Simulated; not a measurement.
# Al6Ru: relaxation and properties, part 3 of 4

This session takes Al6Ru and sets out to find the equilibrium cell, see whether it has a gap, which orbitals make up the states near it and how charge is shared and compare with the cell as listed.

DFT PBE, scalar-relativistic, plane waves, PAW. The steps go on from the part before.

## 4. Electronic structure at the relaxed geometry

Input file input.yaml:

```yaml
crystal:
  lattice:
    - [3.7475663898, -3.2899979793, 0.0]
    - [3.7475663898, 3.2899979793, 0.0]
    - [0.0, 0.0, 9.0187613179]
  atoms:
    - { symbol: Al, position: [0.3192361191, 0.3192361191, 0.0] }
    - { symbol: Al, position: [0.6807638809, 0.6807638809, 0.5] }
    - { symbol: Al, position: [0.6807638809, 0.6807638809, 0.0] }
    - { symbol: Al, position: [0.3192361191, 0.3192361191, 0.5] }
    - { symbol: Al, position: [0.8576793045, 0.1423206955, 0.0988294379] }
    - { symbol: Al, position: [0.1423206955, 0.8576793045, 0.5988294379] }
    - { symbol: Al, position: [0.8576793045, 0.1423206955, 0.4011705621] }
    - { symbol: Al, position: [0.1423206955, 0.8576793045, 0.9011705621] }
    - { symbol: Al, position: [0.0215603942, 0.6181141125, 0.25] }
    - { symbol: Al, position: [0.9784396058, 0.3818858875, 0.75] }
    - { symbol: Al, position: [0.3818858875, 0.9784396058, 0.25] }
    - { symbol: Al, position: [0.6181141125, 0.0215603942, 0.75] }
    - { symbol: Ru, position: [0.5356695508, 0.4643304492, 0.25] }
    - { symbol: Ru, position: [0.4643304492, 0.5356695508, 0.75] }
basis:
  ecutwfc: 420
kpoints:
  mp_grid: { grid: [8, 8, 4] }
  band_path:
    path:
      - [[0.0, 0.0, 0.0], [0.5, 0.5, 0.0], [0.44267821, 0.55732179, 0.0]]
      - [[-0.44267821, 0.44267821, 0.0], [0.0, 0.0, 0.0], [0.0, 0.0, 0.5], [-0.44267821, 0.44267821, 0.5]]
      - [[0.44267821, 0.55732179, 0.5], [0.5, 0.5, 0.5], [0.5, 0.5, 0.0]]
      - [[0.0, 0.0, 0.0], [0.0, 0.5, 0.0], [0.0, 0.5, 0.5], [0.0, 0.0, 0.5], [0.5, 0.5, 0.5]]
    npoints: 10
hamiltonian:
  xc: pbe
scf:
  occupations: { method: gaussian, width: 0.1 }
  n_extra_bands: 35
output:
  forces: true
  stress: true
  eigenvalues: true
  populations: true
  dos: { projected: true, de: 0.02, nscf_kmesh: { grid: [12, 12, 6] } }
  bader: false
```

The run is started by

```bash
> dft run input.yaml --threads 4 --pin off --max-ram 10240MiB --backend cpu --events-out ev --progress --plain --runs-dir out
```

Output:

```text
Warning: RAYON_NUM_THREADS=4 ignored (pool sized by the plan → 4); use --threads N
scf.n_extra_bands = 35 over 34 filled bands (N_el = 68.0): the run solves 69 bands
Engine: dft, x86_64-unknown-linux-gnu
Pseudopotentials: kind: paw
Pseudopotential: Al, paw, valence charge 3, recommended cutoff 420 eV (normal), Al.paw
Pseudopotential: Ru, paw, valence charge 16, recommended cutoff 420 eV (normal), Ru.paw
Functional definition: PBE
  parameter kappa = 0.804
  parameter beta = 0.06672455060314922
  exchange = pbe_x(kappa = kappa, mu = beta*pi^2/3)
  correlation = pbe_c(beta = beta)
Crystal: 14 atoms, lattice volume = 222.393 Å³
Basis set: ecut = 420 eV, 4381 PW (Γ), exchange–correlation on 72×72×128 points (8 copies of the dense FFT grid, shifted against one another)
Bands: 69, of which v1, the nominal top of the filled ones, is band 34 counted from 1 (33 counted from 0)
Symmetry: 8 space group operations
Space group: Cmcm (ITA 63), of the structure as read, at distance tolerance 6.1e-5 Å
k-points: 63 of 256
Non-local potential: Al, projectors of the file, l = 0: 2, l = 1: 2, l = 2: 1
Non-local potential: Ru, projectors of the file, l = 0: 3, l = 1: 2, l = 2: 2, l = 3: 1
PAW form: soft (Blöchl's): semilocal exchange-correlation on the pseudo side does not see the compensation charge
PAW one-centre angular grid: Al, 110 points (default); XC on 64 Gauss nodes
PAW one-centre angular grid: Ru, 590 points (default); XC on 64 Gauss nodes
Initial density: superposition of atomic densities (neutral atoms: chi_scale 0, normalization atom), corrected by the library's trained network
Initial wavefunctions: pseudopotential atomic-orbital guess
Functional: x = pbe(κ = 0.804, μ = 0.2195149727645171), c = pbe(β = 0.06672455060314922)
SCF iter   1: F=—  HF=-18211.888257 eV  |F-HF|=—  |Δ(HF+E_count)|=         —  Δρ=5.89e-3  dr2=1.43e-1  ethr=1.77e-3  ⟨swp⟩=5.9  Hψ=21409  notcnv=0  defer=875
preconditioner: auto → Kerker (q_TF=auto, 2.239 Å⁻¹)  [metal: Δε(μ)=0.025 eV  Ē_g=9.468 eV  σ=0.100 eV  W_gap=0.14  n_scr=42 (ndim 8)  ℏωp=18.0 eV  f_vac=0.000  D(μ)=3.91/eV (n_scr^D=18)]
SCF iter   2: F=—  HF=-18211.874307 eV  |F-HF|=—  |Δ(HF+E_count)|=   1.39e-2  Δρ=3.03e-3  dr2=4.44e-2  ethr=2.10e-4  ⟨swp⟩=1.0  Hψ=5040  notcnv=0  defer=979
SCF iter   3: F=—  HF=-18211.868174 eV  |F-HF|=—  |Δ(HF+E_count)|=   6.13e-3  Δρ=3.86e-4  dr2=7.12e-4  ethr=6.53e-5  ⟨swp⟩=2.1  Hψ=3359  notcnv=0  defer=979
SCF iter   4: F=—  HF=-18211.867952 eV  |F-HF|=—  |Δ(HF+E_count)|=   2.23e-4  Δρ=9.55e-5  dr2=4.00e-5  ethr=1.05e-6  ⟨swp⟩=2.0  Hψ=4472  notcnv=0  defer=979
SCF iter   5: F=—  HF=-18211.868235 eV  |F-HF|=—  |Δ(HF+E_count)|=   2.83e-4  Δρ=1.93e-5  dr2=1.08e-6  ethr=5.88e-8  ⟨swp⟩=2.1  Hψ=4432  notcnv=0  defer=981
SCF iter   6: F=-18211.868234 eV  HF=-18211.868234 eV  |F-HF|=3.60e-8  |Δ(HF+E_count)|=   2.77e-7  Δρ=4.35e-6  dr2=5.48e-8  ethr=1.47e-10  ⟨swp⟩=14.3  Hψ=28796  notcnv=0
SCF 1 converged in 6 iterations: F = -18211.868234 eV  dr2 = 5.48e-8
NSCF: frozen V_eff on 114 k-points
NSCF: frozen V_eff on 172 k-points
SCF converged after 6 iterations
Free energy (F): -18211.868234 eV
Harris-Foulkes:  -18211.868234 eV  (|F-HF|=3.60e-8)
Internal energy: -18211.848474 eV  (E = F + TS)
E sigma→0 (E₀):  -18211.858354 eV
Entropy (-TS):   -0.019760 eV (-1.411 meV/atom)
Fermi energy:    10.038177 eV
--- Per-component energies (eV) ---
  E_band       = -340.876238
  E_kinetic    = 1313.024124
  E_local      = -5426.709759  (includes V_loc(G=0)·N_el)
  E_nonlocal   = 809.832482
  E_hartree    = 2141.977876
  E_xc         = -861.930566
  E_vxc        = -831.356578  (∫ρ·V_xc dr)
  E_paw        = -12531.493278  (= ΣΔE_a)
  E_vpaw       = -489.605731  (= ΣTr[D̂ρ^β])
  E_aug_tail   = -0.000373  (compensation charges beyond the density's cutoff)
  E_ewald      = -3656.548978
  E_smearing   = -0.019760  (= −TS)
  E_closure    = -0.000000  (closes the sum)
  Σ components = -18211.868234   (vs F -18211.868234, Δ=0.00e0)
--- Forces (eV/Å), atoms counted from 1 ---
  atom   1  Al    -0.00036186    -0.00000000     0.00000000
  atom   2  Al     0.00036186     0.00000000     0.00000000
  atom   3  Al     0.00036186     0.00000000    -0.00000000
  atom   4  Al    -0.00036186    -0.00000000    -0.00000000
  atom   5  Al     0.00000000     0.00087159     0.00038750
  atom   6  Al    -0.00000000    -0.00087159     0.00038750
  atom   7  Al     0.00000000     0.00087159    -0.00038750
  atom   8  Al    -0.00000000    -0.00087159    -0.00038750
  atom   9  Al     0.00052554    -0.00061776     0.00000000
  atom  10  Al    -0.00052554     0.00061776    -0.00000000
  atom  11  Al    -0.00052554    -0.00061776     0.00000000
  atom  12  Al     0.00052554     0.00061776    -0.00000000
  atom  13  Ru     0.00000000    -0.00145946     0.00000000
  atom  14  Ru    -0.00000000     0.00145946    -0.00000000
  max |Σ_I F_I| component: 1.41e-17 eV/Å
--- Stress (GPa, compression-positive) ---
        0.003354       0.000000      -0.000000
        0.000000       0.026620       0.000000
       -0.000000       0.000000       0.002871
  P = ⅓ Tr σ = 0.0109 GPa (0.109 kbar)
--- Band table (eV; the first three rows and the last of 63) ---
  k-point 0: bands = ["-62.5784", "-62.5784", "-32.6444", "-32.6444", "-32.6404", "-32.6402", "-32.6199", "-32.6184", "-0.9648", "0.7892", "0.9340", "4.1432", "4.1601", "4.7915", "5.1858", "5.2560", "5.3696", "5.4093", "5.8049", "6.1771", "6.3496", "6.4015", "6.4966", "6.5390", "6.8604", "6.9417", "7.0735", "7.3133", "7.3573", "8.0409", "8.0693", "8.6368", "9.0024", "9.2442", "9.9061", "10.8721", "10.9604", "11.3226", "11.3848", "11.4548", "11.7837", "12.4622", "12.6184", "12.7088", "12.7124", "13.0848", "13.4651", "13.8522", "13.9270", "13.9309", "14.1513", "14.2616", "14.7231", "15.0108", "15.4526", "16.3831", "16.3909", "16.5639", "16.9488", "17.8094", "17.8481", "18.8461", "18.9559", "19.4132", "19.6660", "19.7976", "19.8248", "20.4795", "20.5078"]
  k-point 1: bands = ["-62.5784", "-62.5784", "-32.6444", "-32.6444", "-32.6404", "-32.6402", "-32.6197", "-32.6186", "-0.8480", "0.0723", "1.8427", "3.9492", "4.2263", "4.7252", "4.9319", "5.0932", "5.2381", "5.3072", "5.6171", "5.7404", "6.5069", "6.5251", "6.6607", "6.7438", "6.9017", "7.0389", "7.1096", "7.4776", "7.5817", "8.2897", "8.4097", "8.7101", "9.0126", "9.3037", "10.0373", "10.9481", "10.9688", "11.0351", "11.2335", "11.2751", "11.3229", "11.6171", "11.7644", "12.5710", "12.8738", "13.1788", "13.5547", "14.1383", "14.3578", "14.3950", "14.6198", "14.6722", "14.9983", "15.4313", "15.6799", "15.8214", "15.9064", "16.6389", "17.7991", "17.8222", "17.9810", "18.2079", "18.4860", "18.6461", "19.0525", "19.0613", "19.1693", "20.7518", "20.8514"]
  k-point 2: bands = ["-62.5784", "-62.5784", "-32.6444", "-32.6444", "-32.6403", "-32.6403", "-32.6191", "-32.6191", "-0.4998", "-0.4998", "2.9596", "2.9596", "4.4572", "4.4572", "4.9949", "4.9949", "5.1637", "5.1637", "5.5448", "5.5448", "6.6075", "6.6075", "6.6304", "6.6304", "6.9807", "6.9807", "7.4964", "7.4964", "8.0437", "8.0437", "9.0723", "9.0723", "9.0858", "9.0858", "10.6529", "10.6529", "10.6655", "10.6655", "11.1168", "11.1168", "11.3195", "11.3195", "11.5551", "11.5551", "12.6935", "12.6935", "14.4269", "14.4269", "14.5042", "14.5042", "15.0218", "15.0218", "15.9026", "15.9026", "16.2973", "16.2973", "16.3626", "16.3626", "16.6705", "16.6705", "17.4708", "17.4708", "17.5901", "17.5901", "20.0384", "20.0384", "20.3423", "20.3423", "21.0391"]
  k-point 62: bands = ["-62.5784", "-62.5784", "-32.6449", "-32.6449", "-32.6410", "-32.6410", "-32.6191", "-32.6191", "1.8878", "1.8878", "2.0740", "2.0740", "2.7885", "2.7885", "3.1051", "3.1051", "4.9605", "4.9605", "5.1300", "5.1300", "5.6786", "5.6786", "6.2528", "6.2528", "7.0863", "7.0863", "7.9909", "7.9909", "8.2054", "8.2054", "8.5018", "8.5018", "9.1433", "9.1433", "12.4520", "12.4520", "12.8465", "12.8465", "13.1548", "13.1548", "13.2123", "13.2123", "13.5998", "13.5998", "13.6850", "13.6850", "13.7877", "13.7877", "14.6604", "14.6604", "15.6059", "15.6059", "15.6957", "15.6957", "16.3081", "16.3081", "16.6448", "16.6448", "16.8198", "16.8198", "16.9544", "16.9544", "17.3741", "17.3741", "18.4397", "18.4397", "18.6395", "18.6395", "19.6709"]
--- Löwdin populations: 14 sites ---
  site symbol       q [e]
     0     Al      3.0118
     1     Al      3.0118
     2     Al      3.0118
     3     Al      3.0118
     4     Al      2.9214
     5     Al      2.9214
     6     Al      2.9214
     7     Al      2.9214
     8     Al      2.8623
     9     Al      2.8623
    10     Al      2.8623
    11     Al      2.8623
    12     Ru     16.1262
    13     Ru     16.1262
  spilling = 0.008314 (of n_electrons = 68.000000)
```

Wall time 1.7 min (4 threads of Intel Xeon at 2.50GHz (Skylake/Cascade Lake), shared host); peak memory 1.7 GiB.

Site by site:

```
atom  Löwdin electrons
 Al1              3.01
 Al2              3.01
 Al3              3.01
 Al4              3.01
 Al5              2.92
 Al6              2.92
 Al7              2.92
 Al8              2.92
 Al9              2.86
Al10              2.86
Al11              2.86
Al12              2.86
Ru13             16.13
Ru14             16.13
```

The Löwdin counts miss 0.57 of the 68 electrons, which the atomic orbitals do not span, so they are no charges.

From bands.tsv, the levels nearest the Fermi level at the path's corners, in eV from the Fermi level:

| point | band 31 | band 32 | band 33 | band 34 | band 35 | band 36 | band 37 | band 38 |
| --- | --- | --- | --- | --- | --- | --- | --- | --- |
| Γ | -1.97 | -1.40 | -1.04 | -0.79 | -0.13 | 0.83 | 0.92 | 1.28 |
| Y | -0.80 | -0.74 | -0.66 | -0.41 | -0.34 | 0.63 | 1.69 | 2.23 |
| F0 | -1.17 | -0.69 | -0.62 | -0.51 | 0.09 | 0.63 | 1.80 | 1.89 |
| Δ0 | -1.17 | -0.69 | -0.62 | -0.51 | 0.09 | 0.63 | 1.80 | 1.89 |
| Γ | -1.97 | -1.40 | -1.04 | -0.79 | -0.13 | 0.83 | 0.92 | 1.28 |
| Z | -0.97 | -0.97 | -0.95 | -0.95 | 0.61 | 0.61 | 0.63 | 0.63 |
| B0 | -1.54 | -1.54 | -0.77 | -0.77 | 2.29 | 2.29 | 2.33 | 2.33 |
| G0 | -1.54 | -1.54 | -0.77 | -0.77 | 2.29 | 2.29 | 2.33 | 2.33 |
| T | -1.54 | -1.54 | -0.90 | -0.90 | 2.41 | 2.41 | 2.81 | 2.81 |
| Y | -0.80 | -0.74 | -0.66 | -0.41 | -0.34 | 0.63 | 1.69 | 2.23 |
| Γ | -1.97 | -1.40 | -1.04 | -0.79 | -0.13 | 0.83 | 0.92 | 1.28 |
| S | -1.74 | -1.31 | -0.80 | -0.57 | -0.29 | -0.07 | 0.35 | 1.24 |
| R | -1.57 | -1.57 | -0.14 | -0.14 | 0.70 | 0.70 | 0.96 | 0.96 |
| Z | -0.97 | -0.97 | -0.95 | -0.95 | 0.61 | 0.61 | 0.63 | 0.63 |
| T | -1.54 | -1.54 | -0.90 | -0.90 | 2.41 | 2.41 | 2.81 | 2.81 |

Counts of states by energy window (eV from the Fermi level), total and by projection:

```
from  to  total  Al 3s  Al 3p  Ru 4d
  -8  -7   3.18   1.03   1.88   0.14
  -7  -6   3.99   1.23   2.26   0.37
  -6  -5   5.00   1.48   2.46   0.94
  -5  -4   6.01   1.39   2.48   2.00
  -4  -3   9.14   0.94   3.55   4.43
  -3  -2   8.20   0.57   3.39   4.07
  -2  -1   7.27   0.56   3.72   2.78
  -1   0   3.83   0.70   2.24   0.71
   0   1   5.10   1.31   2.44   0.91
   1   2   7.37   1.98   3.60   1.15
   2   3   6.87   1.84   3.63   0.61
   3   4   6.69   1.60   3.71   0.43
   4   5   6.71   1.34   3.83   0.31
   5   6   7.36   1.27   4.26   0.26
```

Below -8 eV lie 21 or so more states.

(Continued in part 4 of 4.)
